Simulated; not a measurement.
# SiCl4 + H2O + HF: a complex and its separated parts

The complex below is one end of an elementary step. How strongly is it bound against its free parts?

Method: PBE0-D4/def2-TZVP structures, single points in def2-TZVPP, no counterpoise correction; program: unnamed code, Gaussian basis.

Levels: SPW92, PBE-D4, BLYP-D4, r2SCAN-D4, B97M-V, PBE0-D4, B3LYP-D4, r2SCAN0-D4, BHLYP-D4, CAM-B3LYP-D4, wB97X-V, wB97M-V, B2PLYP, PBE-QIDH, RPA on PBE, Hartree-Fock, MP2, CCSD, CCSD(T).

Cores are frozen in the correlated methods. B3LYP uses VWN-RPA correlation. B2PLYP carries no dispersion term here.

113 further runs of the same task are left out: 113 set aside as unsound or not needed.

**1. The system as given**

The complex: 10 atoms, charge 0, spin multiplicity 1.

Atoms are counted from 1 here; the program's logs count them from 0.

Bond lengths: Si1–Cl2 2.239 Å, Si1–Cl3 2.162 Å, Si1–Cl4 2.043 Å, Si1–Cl5 2.042 Å, Si1–O7 1.816 Å, H6–O7 1.004 Å, O7–H10 0.972 Å, H8–F9 0.962 Å. Angles: Cl2–Si1–Cl3 166.3°, Cl2–Si1–Cl4 92.7°, Cl2–Si1–Cl5 90.8°, Cl2–Si1–O7 83.7°, Cl3–Si1–Cl4 95.6°, Cl3–Si1–Cl5 94.4°, Cl3–Si1–O7 82.8°, Cl4–Si1–Cl5 120.3°, Cl4–Si1–O7 116.5°, Cl5–Si1–O7 123.1°, Si1–O7–H6 122.9°, Si1–O7–H10 110.5°, H6–O7–H10 115.7°.

Geometry (Å):

```mol
Cl4FH3OSi
  3D, bonds by distance, orders not assigned

 10  8  0  0  0  0  0  0  0  0999 V2000
   -0.9017    0.6229    0.0393 Si  0  0
   -0.1191   -0.3459    1.9002 Cl  0  0
   -1.1635    1.5248   -1.9084 Cl  0  0
   -2.3664   -0.7816   -0.1931 Cl  0  0
   -1.2805    2.3486    1.0636 Cl  0  0
    1.2684   -0.5840   -0.3087 H   0  0
    0.7346    0.2042   -0.6276 O   0  0
    1.2323   -1.5725    1.1700 H   0  0
    1.8285   -1.7934    0.4481 F   0  0
    0.7673    0.3767   -1.5836 H   0  0
  1  2  8  0
  1  3  8  0
  1  4  8  0
  1  5  8  0
  1  7  8  0
  6  7  8  0
  7 10  8  0
  8  9  8  0
M  END
```

Its parts: SiCl4 holds atoms 1, 2, 3, 4, 5; H2O holds atoms 6, 7, 10; HF holds atoms 8, 9. Each part counts its atoms afresh in its own runs.

**2. Relaxing SiCl4 alone**

Input file relax-a/in.yaml:

```yaml
crystal:
  periodic: [false, false, false]
  atoms:
    - {symbol: Si, position_ang: [-0.901738, 0.622934, 0.039286]}
    - {symbol: Cl, position_ang: [-0.119055, -0.345920, 1.900178]}
    - {symbol: Cl, position_ang: [-1.163540, 1.524830, -1.908355]}
    - {symbol: Cl, position_ang: [-2.366381, -0.781596, -0.193128]}
    - {symbol: Cl, position_ang: [-1.280542, 2.348611, 1.063627]}
basis:
  gaussian: {orbitals: def2-TZVP}
hamiltonian: {xc: pbe0, dispersion: d4}
relax: {f_tol: 0.005, max_steps: 200}
```

Started as:

```bash
dft run in.yaml --threads 4 --pin off --events-out ev --progress --plain --max-ram 46080MiB --backend cuda --devices 0, --max-vram 37GiB
```

Output (excerpt; [...] marks lines left out):

```text
Functional definition: PBE0
  name "PBE0"
  cite "Adamo & Barone, J. Chem. Phys. 110, 6158 (1999) doi:10.1063/1.478522"
  cite "Perdew, Burke & Ernzerhof, Phys. Rev. Lett. 77, 3865 (1996) doi:10.1103/PhysRevLett.77.3865"
  parent pbe
[...]
1340 factors; their error is unknown
[...]
mean field -57953.93739831 eV, -2129.7679167982 hartree, gradient 5.8e-5 eV, S^2 0.000000; 0 other end points of the search recorded, 0 dependent functions left out
[...]
reference -57953.93742663 eV, -2129.7679178389 hartree; 41, 41 occupied and 144, 144 virtual orbitals, 1340 factors
[...]
reference -57956.15837424 eV, -2129.8495361583 hartree; 41, 41 occupied and 144, 144 virtual orbitals, 1340 factors
Total energy: -57956.39003238 eV, -2129.8580494380 hartree
Atom 0 at    -1.166273     0.673771     0.180311 Å, force     0.000584     0.000988     0.001311 eV/Å
Atom 1 at     0.308245    -0.240821     1.217535 Å, force    -0.000332     0.000258    -0.000092 eV/Å
Atom 2 at    -0.485941     1.178230    -1.655158 Å, force     0.000150     0.000284    -0.000574 eV/Å
Atom 3 at    -2.738604    -0.582954    -0.005795 Å, force    -0.000747    -0.000433    -0.000009 eV/Å
Atom 4 at    -1.748683     2.340633     1.164715 Å, force     0.000345    -0.001098    -0.000636 eV/Å
Dipole moment:    -0.000047    -0.000053    -0.000075 e Å
```

It took 8 s on 1 × a share of an NVIDIA H100 with 4 threads of AMD EPYC 7R13, shared host; peak host memory 0.9 GiB.

The steps of the relaxation:

```tsv
step	energy from step 1 (eV)	largest force component (eV/Å)
1	0.0000	2.1657
2	-0.9376	1.8820
3	-1.4458	1.0569
4	-1.9416	0.7830
5	-2.2080	0.2316
6	-2.2266	0.0080
7	-2.2266	0.0013
```

Close pairs (by a distance rule), those that changed most:

```tsv
bond	before (Å)	after (Å)	change (Å)
Si1–Cl2	2.239	2.022	-0.218
Si1–Cl3	2.162	2.021	-0.141
Si1–Cl4	2.043	2.021	-0.021
Si1–Cl5	2.042	2.022	-0.021
```

**3. Relaxing H2O alone**

Input file relax-b/in.yaml:

```yaml
crystal:
  periodic: [false, false, false]
  atoms:
    - {symbol: H, position_ang: [1.268397, -0.584009, -0.308713]}
    - {symbol: O, position_ang: [0.734634, 0.204195, -0.627641]}
    - {symbol: H, position_ang: [0.767266, 0.376683, -1.583609]}
basis:
  gaussian: {orbitals: def2-TZVP}
hamiltonian: {xc: pbe0, dispersion: d4}
relax: {f_tol: 0.005, max_steps: 200}
```

Started as:

```bash
dft run in.yaml --threads 4 --pin off --events-out ev --progress --plain --max-ram 46080MiB --backend cpu
```

Output (excerpt; [...] marks lines left out):

```text
[... 5 set-up lines as earlier in the session ...]
[...]
239 factors; their error is unknown
[...]
mean field -2078.19780236 eV, -76.3723605837 hartree, gradient 3.4e-5 eV, S^2 0.000000; 0 other end points of the search recorded, 0 dependent functions left out
[...]
reference -2078.33309063 eV, -76.3773323357 hartree; 5, 5 occupied and 38, 38 virtual orbitals, 239 factors
Total energy: -2078.33734642 eV, -76.3774887332 hartree
Atom 0 at     1.252626    -0.546766    -0.379816 Å, force     0.000148     0.000036    -0.001034 eV/Å
Atom 1 at     0.717309     0.220026    -0.594883 Å, force    -0.000592     0.001004    -0.000927 eV/Å
Atom 2 at     0.800362     0.323609    -1.545264 Å, force     0.000445    -0.001040     0.001961 eV/Å
Dipole moment:     0.228020    -0.244555    -0.271137 e Å
```

It took 0.91 s on 4 threads of AMD EPYC 7R13, shared host.

Relaxation path:

```tsv
step	energy from step 1 (eV)	largest force component (eV/Å)
1	0.0000	1.6547
2	-0.1156	0.5196
3	-0.1343	0.1698
4	-0.1347	0.1448
5	-0.1352	0.0020
```

Close pairs (by a distance rule), those that changed most:

```tsv
bond	before (Å)	after (Å)	change (Å)
H1–O2	1.004	0.960	-0.044
O2–H3	0.972	0.960	-0.012
```

**4. Relaxing HF alone**

Input file relax-c/in.yaml:

```yaml
crystal:
  periodic: [false, false, false]
  atoms:
    - {symbol: H, position_ang: [1.232269, -1.572453, 1.170032]}
    - {symbol: F, position_ang: [1.828490, -1.793373, 0.448121]}
basis:
  gaussian: {orbitals: def2-TZVP}
hamiltonian: {xc: pbe0, dispersion: d4}
relax: {f_tol: 0.005, max_steps: 200}
```

Started as:

```bash
dft run in.yaml --threads 4 --pin off --events-out ev --progress --plain --max-ram 46080MiB --backend cpu
```

Output (excerpt; [...] marks lines left out):

```text
[... 5 set-up lines as earlier in the session ...]
[...]
200 factors; their error is unknown
[...]
mean field -2731.75334343 eV, -100.3900837220 hartree, gradient 7.4e-6 eV, S^2 0.000000; 0 other end points of the search recorded, 0 dependent functions left out
[...]
reference -2731.80170840 eV, -100.3918611022 hartree; 5, 5 occupied and 32, 32 virtual orbitals, 200 factors
Total energy: -2731.80322170 eV, -100.3919167147 hartree
Atom 0 at     1.245267    -1.577269     1.154294 Å, force     0.000039    -0.000015    -0.000048 eV/Å
Atom 1 at     1.815492    -1.788557     0.463859 Å, force    -0.000039     0.000015     0.000048 eV/Å
Dipole moment:    -0.248421     0.092048     0.300790 e Å
```

Run time: 0.85 s. Hardware: 4 threads of AMD EPYC 7R13, shared host.

Along the way:

```tsv
step	energy from step 1 (eV)	largest force component (eV/Å)
1	0.0000	1.6452
2	-0.0456	0.4207
3	-0.0483	0.0502
4	-0.0483	0.0246
5	-0.0483	0.0000
```

The bond:

```tsv
bond	before (Å)	after (Å)	change (Å)
H1–F2	0.962	0.920	-0.042
```

**5. SPW92/def2-TZVPP**

Input file parta/in.yaml:

```yaml
crystal:
  periodic: [false, false, false]
  atoms:
    - {symbol: Si, position_ang: [-1.166273, 0.673771, 0.180311]}
    - {symbol: Cl, position_ang: [0.308245, -0.240821, 1.217535]}
    - {symbol: Cl, position_ang: [-0.485941, 1.178230, -1.655158]}
    - {symbol: Cl, position_ang: [-2.738604, -0.582954, -0.005795]}
    - {symbol: Cl, position_ang: [-1.748683, 2.340633, 1.164715]}
basis:
  gaussian: {orbitals: def2-TZVPP}
hamiltonian: {xc: lda}
```

Input file partb/in.yaml:

```yaml
crystal:
  periodic: [false, false, false]
  atoms:
    - {symbol: H, position_ang: [1.252626, -0.546766, -0.379816]}
    - {symbol: O, position_ang: [0.717309, 0.220026, -0.594883]}
    - {symbol: H, position_ang: [0.800362, 0.323609, -1.545264]}
basis:
  gaussian: {orbitals: def2-TZVPP}
hamiltonian: {xc: lda}
```

Input file partc/in.yaml:

```yaml
crystal:
  periodic: [false, false, false]
  atoms:
    - {symbol: H, position_ang: [1.245267, -1.577269, 1.154294]}
    - {symbol: F, position_ang: [1.815492, -1.788557, 0.463859]}
basis:
  gaussian: {orbitals: def2-TZVPP}
hamiltonian: {xc: lda}
```

One command serves all of them, each in its own folder.

Started as:

```bash
dft run in.yaml --threads 4 --pin off --events-out ev --progress --plain --max-ram 46080MiB --backend cpu
```

Output in parta (excerpt; [...] marks lines left out):

```text
Functional definition: SPW92
  name "SPW92"
  cite "Dirac, Proc. Camb. Phil. Soc. 26, 376 (1930) doi:10.1017/S0305004100016108"
  cite "Slater, Phys. Rev. 81, 385 (1951) doi:10.1103/PhysRev.81.385"
  cite "Perdew & Wang, Phys. Rev. B 45, 13244 (1992) doi:10.1103/PhysRevB.45.13244"
[...]
1464 factors; their error is unknown
[...]
mean field -57783.01201027 eV, -2123.4865246453 hartree, gradient 1.3e-5 eV, S^2 0.000000; 0 other end points of the search recorded, 0 dependent functions left out
reference -57783.01204575 eV, -2123.4865259489 hartree; 41, 41 occupied and 169, 169 virtual orbitals, 1464 factors
Total energy: -57783.01204575 eV, -2123.4865259489 hartree
```

Output in partb (excerpt; [...] marks lines left out):

```text
[... 5 set-up lines as earlier in the session ...]
[...]
269 factors; their error is unknown
[...]
mean field -2065.39696133 eV, -75.9019383525 hartree, gradient 5.3e-5 eV, S^2 0.000000; 0 other end points of the search recorded, 0 dependent functions left out
reference -2065.39698016 eV, -75.9019390445 hartree; 5, 5 occupied and 54, 54 virtual orbitals, 269 factors
Total energy: -2065.39698016 eV, -75.9019390445 hartree
```

partc printed (excerpt; [...] marks lines left out):

```text
[... 5 set-up lines as earlier in the session ...]
[...]
215 factors; their error is unknown
[...]
mean field -2716.76651792 eV, -99.8393280430 hartree, gradient 3.5e-5 eV, S^2 0.000000; 0 other end points of the search recorded, 0 dependent functions left out
reference -2716.76652900 eV, -99.8393284502 hartree; 5, 5 occupied and 40, 40 virtual orbitals, 215 factors
Total energy: -2716.76652900 eV, -99.8393284502 hartree
```

Times: 1.7 s (parta), 0.21 s (partb), 0.15 s (partc) on 4 threads of AMD EPYC 7R13, shared host.

**6. PBE-D4/def2-TZVPP**

Each input of step 5 (parta, partb, partc) changes in the same lines:

```diff
-hamiltonian: {xc: lda}
+hamiltonian: {xc: pbe, dispersion: d4}
```

Each run has its own folder and the same command.

Started as:

```bash
dft run in.yaml --threads 4 --pin off --events-out ev --progress --plain --max-ram 46080MiB --backend cpu
```

parta printed (excerpt; [...] marks lines left out):

```text
Functional definition: PBE
  name "PBE"
[... 2 set-up lines as earlier in the session ...]
[...]
1464 factors; their error is unknown
[...]
mean field -57951.37288151 eV, -2129.6736725441 hartree, gradient 1.8e-5 eV, S^2 0.000000; 0 other end points of the search recorded, 0 dependent functions left out
reference -57951.37291927 eV, -2129.6736739320 hartree; 41, 41 occupied and 169, 169 virtual orbitals, 1464 factors
Total energy: -57951.64330109 eV, -2129.6836102803 hartree
```

Log of partb (excerpt; [...] marks lines left out):

```text
[... 4 set-up lines as earlier in the session ...]
[...]
269 factors; their error is unknown
[...]
mean field -2078.40757116 eV, -76.3800694448 hartree, gradient 4.5e-5 eV, S^2 0.000000; 0 other end points of the search recorded, 0 dependent functions left out
reference -2078.40759163 eV, -76.3800701971 hartree; 5, 5 occupied and 54, 54 virtual orbitals, 269 factors
Total energy: -2078.41290864 eV, -76.3802655938 hartree
```

Output in partc (excerpt; [...] marks lines left out):

```text
[... 4 set-up lines as earlier in the session ...]
[...]
215 factors; their error is unknown
[...]
mean field -2731.84359256 eV, -100.3934003165 hartree, gradient 4.7e-5 eV, S^2 0.000000; 0 other end points of the search recorded, 0 dependent functions left out
reference -2731.84360467 eV, -100.3934007614 hartree; 5, 5 occupied and 40, 40 virtual orbitals, 215 factors
Total energy: -2731.84549856 eV, -100.3934703605 hartree
```

They took 2 s (parta), 0.2 s (partb), 0.15 s (partc) on 4 threads of AMD EPYC 7R13, shared host.

**7. BLYP-D4/def2-TZVPP**

The same edit goes into each in.yaml of step 6 (parta, partb, partc):

```diff
-hamiltonian: {xc: pbe, dispersion: d4}
+hamiltonian: {xc: {name: BLYP}, dispersion: d4}
```

Each run has its own folder and the same command.

Started as:

```bash
dft run in.yaml --threads 4 --pin off --events-out ev --progress --plain --max-ram 46080MiB --backend cpu
```

Log of parta (excerpt; [...] marks lines left out):

```text
Functional definition: BLYP
  name "BLYP"
  cite "Becke, Phys. Rev. A 38, 3098 (1988) doi:10.1103/PhysRevA.38.3098"
  cite "Lee, Yang & Parr, Phys. Rev. B 37, 785 (1988) doi:10.1103/PhysRevB.37.785"
[...]
1464 factors; their error is unknown
[...]
mean field -57975.25611914 eV, -2130.5513653386 hartree, gradient 2.5e-5 eV, S^2 0.000000; 0 other end points of the search recorded, 0 dependent functions left out
reference -57975.25649808 eV, -2130.5513792641 hartree; 41, 41 occupied and 169, 169 virtual orbitals, 1464 factors
Total energy: -57975.83961537 eV, -2130.5728084294 hartree
```

Output in partb (excerpt; [...] marks lines left out):

```text
[... 4 set-up lines as earlier in the session ...]
[...]
269 factors; their error is unknown
[...]
mean field -2080.27679410 eV, -76.4487621208 hartree, gradient 8.8e-5 eV, S^2 0.000000; 0 other end points of the search recorded, 0 dependent functions left out
reference -2080.27698365 eV, -76.4487690866 hartree; 5, 5 occupied and 54, 54 virtual orbitals, 269 factors
Total energy: -2080.28982596 eV, -76.4492410330 hartree
```

Log of partc (excerpt; [...] marks lines left out):

```text
[... 4 set-up lines as earlier in the session ...]
[...]
215 factors; their error is unknown
[...]
mean field -2734.23794158 eV, -100.4813910202 hartree, gradient 3.9e-5 eV, S^2 0.000000; 0 other end points of the search recorded, 0 dependent functions left out
reference -2734.23806519 eV, -100.4813955626 hartree; 5, 5 occupied and 40, 40 virtual orbitals, 215 factors
Total energy: -2734.24264719 eV, -100.4815639481 hartree
```

Times: 1.6 s (parta), 0.15 s (partb), 0.15 s (partc) on 4 threads of AMD EPYC 7R13, shared host.

**8. r2SCAN-D4/def2-TZVPP**

Each input of step 7 (parta, partb, partc) changes in the same lines:

```diff
-hamiltonian: {xc: {name: BLYP}, dispersion: d4}
+hamiltonian: {xc: r2scan, dispersion: d4}
```

Each run has its own folder and the same command.

Started as:

```bash
dft run in.yaml --threads 4 --pin off --events-out ev --progress --plain --max-ram 46080MiB --backend cpu
```

parta printed (excerpt; [...] marks lines left out):

```text
Functional definition: r2SCAN
  name "r2SCAN"
  cite "Furness, Kaplan, Ning, Perdew & Sun, J. Phys. Chem. Lett. 11, 8208 (2020) doi:10.1021/acs.jpclett.0c02405"
  cite "Furness, Kaplan, Ning, Perdew & Sun, J. Phys. Chem. Lett. 11, 9248 (2020) doi:10.1021/acs.jpclett.0c03077"
  parent r2scan
[...]
1464 factors; their error is unknown
[...]
mean field -57971.99862961 eV, -2130.4316548060 hartree, gradient 5.2e-5 eV, S^2 0.000000; 0 other end points of the search recorded, 0 dependent functions left out
reference -57971.99863857 eV, -2130.4316551354 hartree; 41, 41 occupied and 169, 169 virtual orbitals, 1464 factors
Total energy: -57972.05720594 eV, -2130.4338074465 hartree
```

Output in partb (excerpt; [...] marks lines left out):

```text
[... 5 set-up lines as earlier in the session ...]
[...]
269 factors; their error is unknown
[...]
mean field -2079.58113406 eV, -76.4231970860 hartree, gradient 8.5e-5 eV, S^2 0.000000; 0 other end points of the search recorded, 0 dependent functions left out
reference -2079.58113927 eV, -76.4231972773 hartree; 5, 5 occupied and 54, 54 virtual orbitals, 269 factors
Total energy: -2079.58241178 eV, -76.4232440414 hartree
```

Output in partc (excerpt; [...] marks lines left out):

```text
[... 5 set-up lines as earlier in the session ...]
[...]
215 factors; their error is unknown
[...]
mean field -2733.29261893 eV, -100.4466510534 hartree, gradient 6.5e-6 eV, S^2 0.000000; 0 other end points of the search recorded, 0 dependent functions left out
reference -2733.29262211 eV, -100.4466511703 hartree; 5, 5 occupied and 40, 40 virtual orbitals, 215 factors
Total energy: -2733.29307965 eV, -100.4466679844 hartree
```

Wall times: 2.9 s (parta), 0.35 s (partb), 0.31 s (partc) on 4 threads of AMD EPYC 7R13, shared host.

**9. B97M-V/def2-TZVPP**

The same edit goes into each in.yaml of step 8 (parta, partb, partc):

```diff
-hamiltonian: {xc: r2scan, dispersion: d4}
+hamiltonian: {xc: {name: B97M-V}}
```

Each run has its own folder and the same command.

Started as:

```bash
dft run in.yaml --threads 4 --pin off --events-out ev --progress --plain --max-ram 46080MiB --backend cpu
```

Output in parta (excerpt; [...] marks lines left out):

```text
Functional definition: B97M-V
  name "B97M-V"
  cite "Mardirossian & Head-Gordon, J. Chem. Phys. 142, 074111 (2015) doi:10.1063/1.4907719"
  cite "Becke, J. Chem. Phys. 107, 8554 (1997) doi:10.1063/1.475007"
  cite "Vydrov & Van Voorhis, J. Chem. Phys. 133, 244103 (2010) doi:10.1063/1.3521275"
  # Of w^i u^j: cxij and so on, Table III.
[...]
  gx(w, u) = cx00 + cx01*u + cx02*u^2 + (cx10 + cx11*u)*w
[...]
  gos(w, u) = cos00 + cos01*u + cos03*u^3 + cos10*w + cos32*w^3*u^2
[...]
      + integral(e_c_pw_mod_opposite_spin*gos(b97_w_opposite, b97_u_opposite)) + vv10(b, c)
1464 factors; their error is unknown
[...]
mean field -57960.98388015 eV, -2130.0268702297 hartree, gradient 1.9e-5 eV, S^2 0.000000; 0 other end points of the search recorded, 0 dependent functions left out
reference -57960.98392860 eV, -2130.0268720101 hartree; 41, 41 occupied and 169, 169 virtual orbitals, 1464 factors
Total energy: -57960.98392860 eV, -2130.0268720101 hartree
```

partb printed (excerpt; [...] marks lines left out):

```text
[... 5 set-up lines as earlier in the session ...]
  # Of w^i u^j: cxij and so on, Table III.
[...]
  gx(w, u) = cx00 + cx01*u + cx02*u^2 + (cx10 + cx11*u)*w
[...]
  gos(w, u) = cos00 + cos01*u + cos03*u^3 + cos10*w + cos32*w^3*u^2
[...]
      + integral(e_c_pw_mod_opposite_spin*gos(b97_w_opposite, b97_u_opposite)) + vv10(b, c)
269 factors; their error is unknown
[...]
mean field -2079.93548471 eV, -76.4362192323 hartree, gradient 2.9e-5 eV, S^2 0.000000; 0 other end points of the search recorded, 0 dependent functions left out
reference -2079.93551153 eV, -76.4362202178 hartree; 5, 5 occupied and 54, 54 virtual orbitals, 269 factors
Total energy: -2079.93551153 eV, -76.4362202178 hartree
```

partc printed (excerpt; [...] marks lines left out):

```text
[... 5 set-up lines as earlier in the session ...]
  # Of w^i u^j: cxij and so on, Table III.
[...]
  gx(w, u) = cx00 + cx01*u + cx02*u^2 + (cx10 + cx11*u)*w
[...]
  gos(w, u) = cos00 + cos01*u + cos03*u^3 + cos10*w + cos32*w^3*u^2
[...]
      + integral(e_c_pw_mod_opposite_spin*gos(b97_w_opposite, b97_u_opposite)) + vv10(b, c)
215 factors; their error is unknown
[...]
mean field -2733.38837267 eV, -100.4501699385 hartree, gradient 2.3e-5 eV, S^2 0.000000; 0 other end points of the search recorded, 0 dependent functions left out
reference -2733.38839039 eV, -100.4501705895 hartree; 5, 5 occupied and 40, 40 virtual orbitals, 215 factors
Total energy: -2733.38839039 eV, -100.4501705895 hartree
```

Wall times: 4.6 s (parta), 0.41 s (partb), 0.31 s (partc) on 4 threads of AMD EPYC 7R13, shared host.

**10. PBE0-D4/def2-TZVPP**

The same edit goes into each in.yaml of step 9 (parta, partb, partc):

```diff
-hamiltonian: {xc: {name: B97M-V}}
+hamiltonian: {xc: pbe0, dispersion: d4}
+output: {orbitals: {seedname: orbitals}}
```

One command serves all of them, each in its own folder.

Started as:

```bash
dft run in.yaml --threads 4 --pin off --events-out ev --progress --plain --max-ram 46080MiB --backend cpu
```

Log of parta (excerpt; [...] marks lines left out):

```text
[... 5 set-up lines as earlier in the session ...]
[...]
1591 factors; their error is unknown
[...]
mean field -57956.16492156 eV, -2129.8497767676 hartree, gradient 4.0e-5 eV, S^2 0.000000; 0 other end points of the search recorded, 0 dependent functions left out
reference -57956.16494948 eV, -2129.8497777938 hartree; 41, 41 occupied and 169, 169 virtual orbitals, 1591 factors
Total energy: -57956.39660761 eV, -2129.8582910732 hartree
```

Log of partb (excerpt; [...] marks lines left out):

```text
[... 5 set-up lines as earlier in the session ...]
[...]
269 factors; their error is unknown
[...]
mean field -2078.42781048 eV, -76.3808132261 hartree, gradient 1.4e-5 eV, S^2 0.000000; 0 other end points of the search recorded, 0 dependent functions left out
reference -2078.42782498 eV, -76.3808137591 hartree; 5, 5 occupied and 54, 54 virtual orbitals, 269 factors
Total energy: -2078.43208077 eV, -76.3809701566 hartree
```

partc printed (excerpt; [...] marks lines left out):

```text
[... 5 set-up lines as earlier in the session ...]
[...]
215 factors; their error is unknown
[...]
mean field -2731.86111775 eV, -100.3940443552 hartree, gradient 4.0e-5 eV, S^2 0.000000; 0 other end points of the search recorded, 0 dependent functions left out
reference -2731.86112646 eV, -100.3940446754 hartree; 5, 5 occupied and 40, 40 virtual orbitals, 215 factors
Total energy: -2731.86263975 eV, -100.3941002879 hartree
```

Times: 2.5 s (parta), 0.2 s (partb), 0.15 s (partc) on 4 threads of AMD EPYC 7R13, shared host.

(Continued in part 2 of 3.)
